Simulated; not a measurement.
# Ga3Pt2: other elements on the same sites, part 3 of 4

What happens to the structure of Ga3Pt2 under Ga → In, Pt → Pd; Ga → Al, Pt → Ni? Each swap replaces an element on all its sites; cell and atoms are relaxed again.

DFT PBEsol, scalar-relativistic, plane waves, PAW.

## (6) Probe: one point at the start (Al3Ni2)

The input, input.yaml:

```yaml
crystal:
  lattice:
    - [4.1206154424, 0.0, 0.0]
    - [-2.0603077212, 3.5685576523, 0.0]
    - [0.0, 0.0, 5.0748990693]
  atoms:
    - { symbol: Al, position: [0.0, 0.0, 0.0] }
    - { symbol: Al, position: [0.3333333333, 0.6666666667, 0.6430217975] }
    - { symbol: Al, position: [0.6666666667, 0.3333333333, 0.3569782025] }
    - { symbol: Ni, position: [0.3333333333, 0.6666666667, 0.1629163992], spin: 2.0 }
    - { symbol: Ni, position: [0.6666666667, 0.3333333333, 0.8370836008], spin: 2.0 }
basis:
  ecutwfc: 420
kpoints:
  mp_grid: { grid: [6, 6, 4] }
hamiltonian:
  xc: pbesol
scf:
  occupations: { method: gaussian, width: 0.1 }
  lower_state_search: "off"
output:
  forces: true
  stress: true
  eigenvalues: true
  populations: true
magnetization:
  spin_polarized: true
```

On the command line:

```
$ dft run input.yaml --threads 1 --pin off --max-ram 2560MiB --backend cpu --events-out ev --progress --plain --runs-dir out
```

The log of the run (excerpt; [...] marks lines left out):

```text
[...]
SCF converged after 13 iterations
Magnetization: -0.0000 μB (22.5000 up, 22.5000 down)
Absolute magnetization: 0.0000 μB (∫|ρ↑−ρ↓|, with the PAW one-centre terms)
Spin contamination: 0.0000 ħ² per cell (⟨S²⟩ above its minimum at these occupations)
[...]
        0.000000     -10.371762      -0.000000
       -0.000000      -0.000000     -13.773011
  P = ⅓ Tr σ = -11.5055 GPa (-115.055 kbar)
--- Band table (eV; the first three rows and the last of 48) ---
[...]
--- Löwdin populations: 5 sites ---
  site symbol       q [e]    m [muB]
     0     Al      3.2295     0.0000
     1     Al      3.1671     0.0000
     2     Al      3.1671     0.0000
     3     Ni     17.5316    -0.0000
     4     Ni     17.5316    -0.0000
  spilling = 0.008291 (of n_electrons = 45.000000)
```

It took 11 s on 1 thread of Arm Neoverse V1, shared host; peak memory 0.38 GiB.

By site:

```csv
atom,Löwdin electrons
Al1,3.23
Al2,3.17
Al3,3.17
Ni4,17.53
Ni5,17.53
```

The Löwdin counts miss 0.37 of the 45 electrons, which the atomic orbitals do not span, so they are no charges.

Read-out: pressure -11.5 GPa, largest force 0.83 eV/Å, gap on this mesh none (metal). With stress or forces this large, a rough relaxation on a coarse mesh goes ahead of the careful one.

## (7) Rough relaxation on the coarse mesh (Al3Ni2)

The input, input.yaml:

```yaml
crystal:
  lattice:
    - [4.1206154424, 0.0, 0.0]
    - [-2.0603077212, 3.5685576523, 0.0]
    - [0.0, 0.0, 5.0748990693]
  atoms:
    - { symbol: Al, position: [0.0, 0.0, 0.0] }
    - { symbol: Al, position: [0.3333333333, 0.6666666667, 0.6430217975] }
    - { symbol: Al, position: [0.6666666667, 0.3333333333, 0.3569782025] }
    - { symbol: Ni, position: [0.3333333333, 0.6666666667, 0.1629163992] }
    - { symbol: Ni, position: [0.6666666667, 0.3333333333, 0.8370836008] }
basis:
  ecutwfc: 420
kpoints:
  mp_grid: { grid: [6, 6, 4] }
hamiltonian:
  xc: pbesol
scf:
  occupations: { method: gaussian, width: 0.1 }
output:
  forces: true
  stress: true
  eigenvalues: true
relax:
  adjacent_minimum: "off"
  f_tol: 0.05
  max_steps: 60
  cell: { stress_tol: 0.5 }
```

On the command line:

```
$ dft run input.yaml --threads 1 --pin off --max-ram 2560MiB --backend cpu --events-out ev --progress --plain --runs-dir out
```

The log of the run:

```text
Warning: RAYON_NUM_THREADS=1 ignored (pool sized by the plan → 1); use --threads N
[... 2 set-up lines as earlier in the session ...]
Pseudopotential: Al, paw, valence charge 3, recommended cutoff 420 eV (normal), Al.paw
Pseudopotential: Ni, paw, valence charge 18, recommended cutoff 420 eV (normal), Ni.paw
[... 3 set-up lines as earlier in the session ...]
Crystal: 5 atoms, lattice volume = 74.625 Å³
Basis set: ecut = 420 eV, 1433 PW (Γ), exchange–correlation on 60×60×72 points (8 copies of the dense FFT grid, shifted against one another)
Bands: 28, of which v1, the nominal top of the filled ones, is band 23 counted from 1 (22 counted from 0)
[... 1 set-up line as earlier in the session ...]
Space group: P-3m1 (ITA 164), of the structure as read, at distance tolerance 4.2e-5 Å
k-points: 24 of 144
Non-local potential: Al, projectors of the file, l = 0: 2, l = 1: 2, l = 2: 1
Non-local potential: Ni, projectors of the file, l = 0: 3, l = 1: 2, l = 2: 3, l = 3: 1
[... 1 set-up line as earlier in the session ...]
PAW frozen core: Al, regenerated for the run's functional, and the local potential with it (the file was generated under x = pbe(κ = 0.804, μ = 0.2195149727645171), c = pbe(β = 0.06672455060314922))
PAW frozen core: Ni, regenerated for the run's functional, and the local potential with it (the file was generated under x = pbe(κ = 0.804, μ = 0.2195149727645171), c = pbe(β = 0.06672455060314922))
PAW one-centre angular grid: Al, 110 points (default); XC on 64 Gauss nodes
PAW one-centre angular grid: Ni, 590 points (default); XC on 64 Gauss nodes
[... 3 set-up lines as earlier in the session ...]
SCF iter   1: F=—  HF=-13186.322661 eV  |F-HF|=—  |Δ(HF+E_count)|=         —  Δρ=9.32e-3  dr2=3.21e-2  ethr=1.77e-3  ⟨swp⟩=6.3  Hψ=3038  notcnv=0
preconditioner: auto → Resta (q_TF=auto, 2.508 Å⁻¹)  ε∞=15.5  [insulator: Δε(μ)=0.190 eV  Ē_g=6.087 eV  σ=0.100 eV  W_gap=0.81  n_scr=22 (ndim 8)  ℏωp=23.1 eV  f_vac=0.001  D(μ)=1.24/eV (n_scr^D=2)  ε∞_Penn≈15.5]
SCF iter   2: F=—  HF=-13186.316611 eV  |F-HF|=—  |Δ(HF+E_count)|=   6.05e-3  Δρ=2.30e-3  dr2=2.10e-3  ethr=7.12e-5  ⟨swp⟩=2.8  Hψ=1445  notcnv=0  defer=7
SCF iter   3: F=—  HF=-13186.316270 eV  |F-HF|=—  |Δ(HF+E_count)|=   3.41e-4  Δρ=6.18e-4  dr2=2.56e-4  ethr=4.66e-6  ⟨swp⟩=2.3  Hψ=974  notcnv=0  defer=7
SCF iter   4: F=—  HF=-13186.316214 eV  |F-HF|=—  |Δ(HF+E_count)|=   5.61e-5  Δρ=9.09e-5  dr2=7.99e-6  ethr=5.68e-7  ⟨swp⟩=2.1  Hψ=949  notcnv=0  defer=7
SCF iter   5: F=—  HF=-13186.316221 eV  |F-HF|=—  |Δ(HF+E_count)|=   6.58e-6  Δρ=6.10e-5  dr2=2.18e-6  ethr=1.77e-8  ⟨swp⟩=2.1  Hψ=1050  notcnv=0  defer=7
SCF iter   6: F=—  HF=-13186.316221 eV  |F-HF|=—  |Δ(HF+E_count)|=   2.11e-7  Δρ=1.90e-5  dr2=2.79e-7  ethr=4.85e-9  ⟨swp⟩=2.1  Hψ=912  notcnv=0  defer=7
SCF iter   7: F=-13186.316221 eV  HF=-13186.316221 eV  |F-HF|=9.31e-8  |Δ(HF+E_count)|=   1.05e-8  Δρ=1.17e-5  dr2=8.00e-8  ethr=2.22e-10  ⟨swp⟩=7.2  Hψ=2743  notcnv=0
SCF 1 converged in 7 iterations: F = -13186.316221 eV  dr2 = 8.00e-8
relax step   1: F+E_penalty+E_count = -13186.31622050 eV  Δ(F+E_penalty+E_count) = +0.000e0 eV  max|allowed force component| = 8.293e-1 eV/Å  Δτ_max = 0.0000 Å  P = -11.506 GPa  Ω = 74.625 Å³  (7 SCF iters, dr2 threshold 1.00e-7 eV, accepted)
Crystal: 5 atoms, lattice volume = 68.868 Å³
Basis set: ecut = 420 eV, 1361 PW (Γ), exchange–correlation on 60×60×72 points (8 copies of the dense FFT grid, shifted against one another)
[... 2 set-up lines as earlier in the session ...]
iter 1 solved again at ethr=2.43e-4 eV; its pass at ethr=3.10e-3 eV (dr2=1.09e-1 eV) is discarded
SCF iter   1: F=—  HF=-13186.724638 eV  |F-HF|=—  |Δ(HF+E_count)|=         —  Δρ=9.26e-3  dr2=1.12e-1  ethr=2.43e-4  ⟨swp⟩=1.2  Hψ=3616  notcnv=0
preconditioner: auto → Resta (q_TF=auto, 2.542 Å⁻¹)  ε∞=14.2  [insulator: Δε(μ)=0.251 eV  Ē_g=6.633 eV  σ=0.100 eV  W_gap=0.77  n_scr=20 (ndim 8)  ℏωp=24.1 eV  f_vac=0.000  D(μ)=0.98/eV (n_scr^D=2)  ε∞_Penn≈14.2]
SCF iter   2: F=—  HF=-13186.700206 eV  |F-HF|=—  |Δ(HF+E_count)|=   2.44e-2  Δρ=4.36e-3  dr2=4.42e-2  ethr=2.43e-4  ⟨swp⟩=1.9  Hψ=740  notcnv=0
SCF iter   3: F=—  HF=-13186.687665 eV  |F-HF|=—  |Δ(HF+E_count)|=   1.25e-2  Δρ=2.23e-3  dr2=2.69e-3  ethr=9.82e-5  ⟨swp⟩=2.0  Hψ=1107  notcnv=0
SCF iter   4: F=—  HF=-13186.686744 eV  |F-HF|=—  |Δ(HF+E_count)|=   9.21e-4  Δρ=7.43e-4  dr2=5.02e-4  ethr=5.97e-6  ⟨swp⟩=2.0  Hψ=1191  notcnv=0
SCF iter   5: F=—  HF=-13186.686654 eV  |F-HF|=—  |Δ(HF+E_count)|=   8.98e-5  Δρ=1.36e-4  dr2=2.02e-5  ethr=1.12e-6  ⟨swp⟩=2.3  Hψ=1002  notcnv=0
SCF iter   6: F=—  HF=-13186.686650 eV  |F-HF|=—  |Δ(HF+E_count)|=   4.18e-6  Δρ=7.88e-5  dr2=4.82e-6  ethr=4.49e-8  ⟨swp⟩=2.8  Hψ=1227  notcnv=0
SCF iter   7: F=—  HF=-13186.686650 eV  |F-HF|=—  |Δ(HF+E_count)|=   1.07e-7  Δρ=2.16e-5  dr2=3.15e-7  ethr=1.11e-9  ⟨swp⟩=4.7  Hψ=3080  notcnv=0
SCF iter   8: F=-13186.686650 eV  HF=-13186.686650 eV  |F-HF|=1.14e-8  |Δ(HF+E_count)|=   8.28e-8  Δρ=6.12e-6  dr2=2.86e-8  ethr=7.01e-10  ⟨swp⟩=5.2  Hψ=2918  notcnv=0
SCF 2 converged in 8 iterations: F = -13186.686650 eV  dr2 = 2.86e-8
relax step   2: F+E_penalty+E_count = -13186.68665012 eV  Δ(F+E_penalty+E_count) = -3.704e-1 eV  max|allowed force component| = 4.339e-1 eV/Å  Δτ_max = 0.0532 Å  P = -2.825 GPa  Ω = 68.868 Å³  energy of the carried Pulay correction = +1.749e-3 eV  (8 SCF iters, dr2 threshold 5.00e-7 eV, accepted)
Crystal: 5 atoms, lattice volume = 67.060 Å³
Basis set: ecut = 420 eV, 1325 PW (Γ), exchange–correlation on 60×60×72 points (8 copies of the dense FFT grid, shifted against one another)
iter 1 solved again at ethr=1.16e-4 eV; its pass at ethr=3.10e-3 eV (dr2=5.22e-2 eV) is discarded
SCF iter   1: F=—  HF=-13186.726660 eV  |F-HF|=—  |Δ(HF+E_count)|=         —  Δρ=5.34e-3  dr2=5.25e-2  ethr=1.16e-4  ⟨swp⟩=1.0  Hψ=3805  notcnv=0
preconditioner: auto → Resta (q_TF=auto, 2.553 Å⁻¹)  ε∞=13.9  [insulator: Δε(μ)=0.244 eV  Ē_g=6.802 eV  σ=0.100 eV  W_gap=0.69  n_scr=20 (ndim 8)  ℏωp=24.4 eV  f_vac=0.000  D(μ)=0.86/eV (n_scr^D=2)  ε∞_Penn≈13.9]
SCF iter   2: F=—  HF=-13186.716182 eV  |F-HF|=—  |Δ(HF+E_count)|=   1.05e-2  Δρ=2.91e-3  dr2=2.01e-2  ethr=1.16e-4  ⟨swp⟩=1.1  Hψ=675  notcnv=0
SCF iter   3: F=—  HF=-13186.710793 eV  |F-HF|=—  |Δ(HF+E_count)|=   5.39e-3  Δρ=9.53e-4  dr2=3.72e-4  ethr=4.47e-5  ⟨swp⟩=2.0  Hψ=1031  notcnv=0
SCF iter   4: F=—  HF=-13186.710671 eV  |F-HF|=—  |Δ(HF+E_count)|=   1.22e-4  Δρ=3.88e-4  dr2=1.11e-4  ethr=8.26e-7  ⟨swp⟩=2.0  Hψ=1204  notcnv=0
SCF iter   5: F=—  HF=-13186.710651 eV  |F-HF|=—  |Δ(HF+E_count)|=   2.00e-5  Δρ=1.17e-4  dr2=1.49e-5  ethr=2.48e-7  ⟨swp⟩=1.0  Hψ=672  notcnv=0
SCF iter   6: F=—  HF=-13186.710648 eV  |F-HF|=—  |Δ(HF+E_count)|=   2.24e-6  Δρ=2.91e-5  dr2=1.03e-6  ethr=3.32e-8  ⟨swp⟩=2.5  Hψ=991  notcnv=0
SCF iter   7: F=-13186.710648 eV  HF=-13186.710648 eV  |F-HF|=5.28e-8  |Δ(HF+E_count)|=   1.18e-7  Δρ=1.05e-5  dr2=7.69e-8  ethr=1.11e-9  ⟨swp⟩=6.0  Hψ=3117  notcnv=0
SCF 3 converged in 7 iterations: F = -13186.710648 eV  dr2 = 7.69e-8
relax step   3: F+E_penalty+E_count = -13186.71064819 eV  Δ(F+E_penalty+E_count) = -2.400e-2 eV  max|allowed force component| = 1.673e-1 eV/Å  Δτ_max = 0.0459 Å  P = +1.102 GPa  Ω = 67.060 Å³  energy of the carried Pulay correction = +2.327e-3 eV  (7 SCF iters, dr2 threshold 5.00e-7 eV, accepted)
Crystal: 5 atoms, lattice volume = 67.507 Å³
iter 1 solved again at ethr=1.06e-5 eV; its pass at ethr=3.10e-3 eV (dr2=4.79e-3 eV) is discarded
SCF iter   1: F=—  HF=-13186.715692 eV  |F-HF|=—  |Δ(HF+E_count)|=         —  Δρ=1.53e-3  dr2=4.62e-3  ethr=1.06e-5  ⟨swp⟩=2.0  Hψ=3421  notcnv=0
preconditioner: auto → Resta (q_TF=auto, 2.550 Å⁻¹)  ε∞=14.1  [insulator: Δε(μ)=0.270 eV  Ē_g=6.725 eV  σ=0.100 eV  W_gap=0.85  n_scr=20 (ndim 8)  ℏωp=24.3 eV  f_vac=0.000  D(μ)=1.05/eV (n_scr^D=2)  ε∞_Penn≈14.1]
SCF iter   2: F=—  HF=-13186.714785 eV  |F-HF|=—  |Δ(HF+E_count)|=   9.07e-4  Δρ=8.73e-4  dr2=1.80e-3  ethr=1.03e-5  ⟨swp⟩=1.0  Hψ=672  notcnv=0
SCF iter   3: F=—  HF=-13186.714315 eV  |F-HF|=—  |Δ(HF+E_count)|=   4.70e-4  Δρ=1.64e-4  dr2=1.59e-5  ethr=3.99e-6  ⟨swp⟩=2.0  Hψ=979  notcnv=0
SCF iter   4: F=—  HF=-13186.714308 eV  |F-HF|=—  |Δ(HF+E_count)|=   7.02e-6  Δρ=1.04e-4  dr2=7.51e-6  ethr=3.53e-8  ⟨swp⟩=2.0  Hψ=1042  notcnv=0
SCF iter   5: F=—  HF=-13186.714307 eV  |F-HF|=—  |Δ(HF+E_count)|=   1.10e-6  Δρ=3.24e-5  dr2=7.43e-7  ethr=1.67e-8  ⟨swp⟩=2.5  Hψ=942  notcnv=0
SCF iter   6: F=-13186.714307 eV  HF=-13186.714307 eV  |F-HF|=1.55e-8  |Δ(HF+E_count)|=   1.42e-7  Δρ=6.88e-6  dr2=5.24e-8  ethr=1.11e-9  ⟨swp⟩=6.2  Hψ=3167  notcnv=0
SCF 4 converged in 6 iterations: F = -13186.714307 eV  dr2 = 5.24e-8
relax step   4: F+E_penalty+E_count = -13186.71430659 eV  Δ(F+E_penalty+E_count) = -3.658e-3 eV  max|allowed force component| = 9.599e-3 eV/Å  Δτ_max = 0.0124 Å  P = +0.004 GPa  Ω = 67.507 Å³  energy of the carried Pulay correction = +2.183e-3 eV  (6 SCF iters, dr2 threshold 5.00e-7 eV, accepted)
Basis set: ecut = 420 eV, 1325 PW (Γ), exchange–correlation on 54×54×72 points (8 copies of the dense FFT grid, shifted against one another)
[... 1 set-up line as earlier in the session ...]
iter 1 solved again at ethr=6.51e-7 eV; its pass at ethr=3.10e-3 eV (dr2=2.93e-4 eV) is discarded
SCF iter   1: F=—  HF=-13186.712741 eV  |F-HF|=—  |Δ(HF+E_count)|=         —  Δρ=9.70e-5  dr2=7.77e-7  ethr=6.51e-7  ⟨swp⟩=2.6  Hψ=4519  notcnv=0
preconditioner: auto → Resta (q_TF=auto, 2.550 Å⁻¹)  ε∞=14.1  [insulator: Δε(μ)=0.266 eV  Ē_g=6.732 eV  σ=0.100 eV  W_gap=0.83  n_scr=20 (ndim 8)  ℏωp=24.3 eV  f_vac=0.000  D(μ)=1.03/eV (n_scr^D=2)  ε∞_Penn≈14.1]
SCF iter   2: F=—  HF=-13186.712685 eV  |F-HF|=—  |Δ(HF+E_count)|=   5.56e-5  Δρ=5.96e-5  dr2=1.08e-6  ethr=1.73e-9  ⟨swp⟩=2.0  Hψ=1210  notcnv=0
SCF iter   3: F=—  HF=-13186.712685 eV  |F-HF|=—  |Δ(HF+E_count)|=   3.68e-8  Δρ=2.03e-5  dr2=1.16e-7  ethr=1.73e-9  ⟨swp⟩=1.3  Hψ=747  notcnv=0
SCF iter   4: F=—  HF=-13186.712685 eV  |F-HF|=—  |Δ(HF+E_count)|=   2.72e-8  Δρ=6.20e-6  dr2=9.77e-9  ethr=2.58e-10  ⟨swp⟩=2.0  Hψ=885  notcnv=0
iter 5 did not close the SCF: its close was put off for the readings that it lacked (scf_convergence_deferred on its scf_iter line)
SCF iter   5: F=-13186.712685 eV  HF=-13186.712685 eV  |F-HF|=3.24e-10  |Δ(HF+E_count)|=   5.16e-9  Δρ=1.70e-6  dr2=1.18e-9  ethr=2.17e-11  ⟨swp⟩=2.1  Hψ=1007  notcnv=0
SCF iter   6: F=-13186.712685 eV  HF=-13186.712685 eV  |F-HF|=4.00e-11  |Δ(HF+E_count)|=  8.00e-11  Δρ=3.99e-7  dr2=1.24e-10  ethr=2.62e-12  ⟨swp⟩=2.4  Hψ=2171  notcnv=0
SCF 5 converged in 6 iterations: F = -13186.712685 eV  dr2 = 1.24e-10
relax step   5: F+E_penalty+E_count = -13186.71268511 eV  Δ(F+E_penalty+E_count) = +1.621e-3 eV  max|allowed force component| = 9.440e-3 eV/Å  Δτ_max = 0.0000 Å  P = -0.017 GPa  Ω = 67.507 Å³  stress off target by 1.43e-1 GPa  SCF on the basis re-selected at this cell (its energy is not comparable with the rows above)  (6 SCF iters)
basis re-selected at this cell: Δ(F+E_penalty+E_count) = +1.621e-3 eV, ΔP = -0.022 GPa vs the last step (what re-selecting the basis moved, of the pressure what is left beyond the Pulay correction that the steps carried, after the strain that the cell walked since its last selection, with what the two solves' SCF thresholds leave and, on support functions, any second-order correction that the steps lacked; it is no measure of the basis error at this ecutwfc). The dense FFT grid was sized anew with the basis: this SCF ran on 27×27×36 points, the steps before it on 30×30×36, so part of this shift can come from that change (see relax.cell in the input reference). This SCF's stress stands 1.43e-1 GPa from its target on what of the cell is left free (relax.cell.stress_tol is 5.00e-1 GPa) and its largest allowed force component is 9.44e-3 eV/Å (relax.f_tol is 5.00e-2 eV/Å): within both
SCF converged after 6 iterations
Free energy (F): -13186.712685 eV
Harris-Foulkes:  -13186.712685 eV  (|F-HF|=4.00e-11)
Internal energy: -13186.707516 eV  (E = F + TS)
E sigma→0 (E₀):  -13186.710100 eV
Entropy (-TS):   -0.005169 eV (-1.034 meV/atom)
Fermi energy:    11.422338 eV
--- Per-component energies (eV) ---
  E_band       = -761.037844
  E_kinetic    = 645.451880
  E_local      = -10230.431626  (includes V_loc(G=0)·N_el)
  E_nonlocal   = 1301.966329
  E_hartree    = 4447.195028
  E_xc         = -291.357257
  E_vxc        = -311.648281  (∫ρ·V_xc dr)
  E_paw        = -4555.642443  (= ΣΔE_a)
  E_vpaw       = -1060.768286  (= ΣTr[D̂ρ^β])
  E_aug_tail   = 0.001079  (compensation charges beyond the density's cutoff)
  E_ewald      = -4504.342500
  E_core_change = 0.451995  (= ΣΔE_core)
  E_smearing   = -0.005169  (= −TS)
  E_closure    = 0.000000  (closes the sum)
  Σ components = -13186.712685   (vs F -13186.712685, Δ=0.00e0)
--- Forces (eV/Å), atoms counted from 1 ---
  atom   1  Al     0.00000000     0.00000000     0.00000000
  atom   2  Al    -0.00000000     0.00000000     0.00944004
  atom   3  Al     0.00000000    -0.00000000    -0.00944004
  atom   4  Ni     0.00000000    -0.00000000    -0.00881520
  atom   5  Ni    -0.00000000     0.00000000     0.00881520
  max |Σ_I F_I| component: 1.39e-17 eV/Å
--- Stress (GPa, compression-positive) ---
        0.045318       0.000000       0.000000
       -0.000000       0.045318      -0.000000
        0.000000      -0.000000      -0.142840
  P = ⅓ Tr σ = -0.0174 GPa (-0.174 kbar)
--- Band table (eV; the first three rows and the last of 24) ---
  k-point 0: bands = ["-91.7838", "-91.7786", "-52.3797", "-52.3653", "-52.3220", "-52.3220", "-52.3005", "-52.3005", "0.6971", "6.0725", "6.4676", "7.7089", "7.7089", "8.2863", "8.2863", "9.1730", "9.1730", "9.5460", "9.6128", "9.6128", "9.9887", "12.4972", "12.4972", "14.3993", "14.3993", "15.5641", "15.9280", "18.1606"]
  k-point 1: bands = ["-91.7838", "-91.7786", "-52.3797", "-52.3654", "-52.3220", "-52.3220", "-52.3005", "-52.3005", "1.0796", "4.2182", "7.4371", "7.6611", "7.6611", "8.2361", "8.2361", "9.2728", "9.2829", "9.2829", "9.6285", "9.6285", "11.8742", "12.9116", "12.9116", "14.5315", "14.5315", "15.5916", "16.0330", "16.3718"]
  k-point 2: bands = ["-91.7838", "-91.7786", "-52.3797", "-52.3656", "-52.3220", "-52.3220", "-52.3005", "-52.3005", "1.8895", "2.7520", "7.6178", "7.6178", "7.7017", "8.1871", "8.1871", "9.2350", "9.5008", "9.5008", "9.5263", "9.5263", "13.9838", "13.9838", "14.0883", "14.0883", "14.5706", "15.5577", "15.6292", "15.6292"]
  k-point 23: bands = ["-91.7812", "-91.7812", "-52.3749", "-52.3749", "-52.3253", "-52.3092", "-52.3092", "-52.2976", "5.4545", "5.6424", "5.6424", "6.0665", "6.0665", "6.8587", "8.5843", "8.5843", "8.6909", "9.3442", "9.4755", "9.4755", "9.6542", "9.9219", "9.9219", "11.1630", "17.1944", "18.0325", "18.0325", "19.2306"]
--- Relaxed structure (4 steps of the walk, 4 accepted, 1 SCFs on fresh bases) ---
  F+E_penalty+E_count = -13186.71268511 eV   max|allowed force component| = 9.440e-3 eV/Å   (the final SCF, on the basis selected at the relaxed cell)
  cell:  # Å, volume = 67.5065 Å³
    - [4.014080291254487, -3.330144782317504e-33, -2.213753645221347e-17]
    - [-2.0070401456272435, 3.4762955050568234, 1.4829337536962895e-18]
    - [-2.7264316388914135e-17, -1.3632158194457046e-17, 4.837743749805727]
  atoms:
    - { symbol: Al, position: [1.801977930221153e-35, -4.497451846625475e-35, -5.469187709275439e-19] }
    - { symbol: Al, position: [0.33333333333333337, 0.6666666666666667, 0.6474678325342293] }
    - { symbol: Al, position: [0.6666666666666667, 0.33333333333333337, 0.352532167465771] }
    - { symbol: Ni, position: [0.33333333333333337, 0.6666666666666667, 0.14583709051419277] }
    - { symbol: Ni, position: [0.6666666666666667, 0.33333333333333337, 0.8541629094858073] }
```

It took 18 s on 1 thread of Arm Neoverse V1, shared host; peak memory 0.36 GiB.

The steps of the relaxation:

```csv
step,E - E(step 1) (eV/cell),largest force component (eV/Å),pressure (GPa),volume (Å³)
1,0.0000,0.8293,-11.51,74.62
2,-0.3704,0.4339,-2.82,68.87
3,-0.3944,0.1673,1.10,67.06
4,-0.3981,0.0096,0.00,67.51
5,-0.3965,0.0094,-0.02,67.51
```

Step 1 is the start. Step 5 repeats the geometry before it on a plane-wave basis chosen anew for that cell, so its energy need not be comparable with the rows above.

|  | before | after | change |
| --- | --- | --- | --- |
| a (Å) | 4.121 | 4.014 | -2.6 % |
| b (Å) | 4.121 | 4.014 | -2.6 % |
| c (Å) | 5.075 | 4.838 | -4.7 % |
| volume (Å³/atom) | 14.92 | 13.50 | -9.5 % |
| shortest distance (Å) | 2.436 | 2.411 | -1.0 % |
| space group (0.01 Å) | P-3m1 | P-3m1 | same |

The run keeps the 12 symmetry operations of the start, so it could not have lowered the symmetry.

[end of part 3 of 4]
